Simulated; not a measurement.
# KNa2: a trial structure relaxed, part 2 of 2

Aim: relax KNa2 from this start, structure listed in a database for this formula (P6_3/mmc, No. 194), and see where it ends.

DFT PBE, scalar-relativistic, plane waves, PAW. The steps go on from the part before.

## 4. A further run, with the input changed

File input.yaml:

```yaml
crystal:
  lattice:
    - [7.3913974857, 0.0, 0.0]
    - [-3.6956987429, 6.4011379921, 0.0]
    - [0.0, 0.0, 12.17186598]
  atoms:
    - { symbol: K, position: [0.6666666667, 0.3333333333, 0.9372977686] }
    - { symbol: K, position: [0.3333333333, 0.6666666667, 0.4372977686] }
    - { symbol: K, position: [0.3333333333, 0.6666666667, 0.0627022314] }
    - { symbol: K, position: [0.6666666667, 0.3333333333, 0.5627022314] }
    - { symbol: Na, position: [0.3353061201, 0.1676530601, 0.25] }
    - { symbol: Na, position: [0.1676530601, 0.8323469399, 0.75] }
    - { symbol: Na, position: [0.1676530601, 0.3353061201, 0.75] }
    - { symbol: Na, position: [0.8323469399, 0.6646938799, 0.25] }
    - { symbol: Na, position: [0.8323469399, 0.1676530601, 0.25] }
    - { symbol: Na, position: [0.0, 0.0, 0.0] }
    - { symbol: Na, position: [0.6646938799, 0.8323469399, 0.75] }
    - { symbol: Na, position: [0.0, 0.0, 0.5] }
basis:
  ecutwfc: 420
kpoints:
  mp_grid: { grid: [1, 1, 1] }
hamiltonian:
  xc: pbe
scf:
  occupations: { method: gaussian, width: 0.1 }
  max_iter: 80
output:
  forces: true
  eigenvalues: true
  stress: true
```

The run is started by

```sh
$ dft run input.yaml --threads 1 --pin off --max-ram 2560MiB --backend cpu --events-out ev --progress --plain --runs-dir out
```

The log of the run, shortened:

```text
Warning: RAYON_NUM_THREADS=1 ignored (pool sized by the plan → 1); use --threads N
[...]
Pseudopotentials: kind: paw
Pseudopotential: K, paw, valence charge 9, recommended cutoff 420 eV (normal), K.paw
Pseudopotential: Na, paw, valence charge 9, recommended cutoff 420 eV (normal), Na.paw
Functional definition: PBE
[...]
Crystal: 12 atoms, lattice volume = 575.892 Å³
[...]
  atom   4  K     -0.00000000     0.00000000    -0.12071446
  atom   5  Na    -0.13997526    -0.08081476    -0.00000000
  atom   6  Na    -0.13997526     0.08081476     0.00000000
  atom   7  Na     0.00000000    -0.16162951     0.00000000
  atom   8  Na    -0.00000000     0.16162951     0.00000000
[...]
--- Stress (GPa, compression-positive) ---
        1.272684      -0.000000       0.000000
       -0.000000       1.272684       0.000000
        0.000000       0.000000      -1.198226
  P = ⅓ Tr σ = 0.4490 GPa (4.490 kbar)
--- Band table (eV) ---
[...]
```

It took 2.7 s on 1 thread of Arm Neoverse V2, shared host; peak memory 0.48 GiB.

## 5. A look at that input

This run ends as converged. Convergence says nothing about whether the input makes sense.

Look at the input: kpoints.mp_grid.grid is [1, 1, 1]. The zone is sampled at a single point, which suits only large cells or molecules.

To undo it: set kpoints.mp_grid.grid to [6, 6, 4].

| run | ending | energy change | pressure (GPa) | gap (eV) | force (eV/Å) | cycles | time |
| --- | --- | --- | --- | --- | --- | --- | --- |
| step 3 | converged | 0 | 0.0 | 0.00 | 0.00 | - | 2.9 min |
| altered | converged | +368.3 meV/atom | 0.4 | 0.22 | 0.16 | 9 | 2.7 s |

Changing the k-point mesh moves the energy by +368.3 meV/atom, and the pressure goes from 0.0 to 0.4 GPa, a gap of 0.22 eV opens on the mesh and the largest force goes from 0.00 to 0.16 eV/Å. The energy is not variational in the mesh, so the sign tells nothing. A gap read on a mesh depends on which points the mesh holds, and a coarse mesh shifts the density too.

## 6. Results

The summary covers parts 1 to 2. Changes of volume or cell count from the first structure of part 1.

Formation energies count from the elements, computed with the same settings in runs not shown here.

| quantity | value |
| --- | --- |
| cell | a = 7.391 Å, b = 7.391 Å, c = 12.172 Å, α = 90.00°, β = 90.00°, γ = 120.00° |
| space group | P6_3/mmc (No. 194) |
| volume | 47.99 Å³/atom |
| gap on the mesh | none (metal) |
| formation energy from the elements | -0.008 eV/atom |

What this shows: The space group stayed P6_3/mmc, and from the first guess the volume went from 48.94 to 47.99 Å³/atom. Its formation energy is near zero.
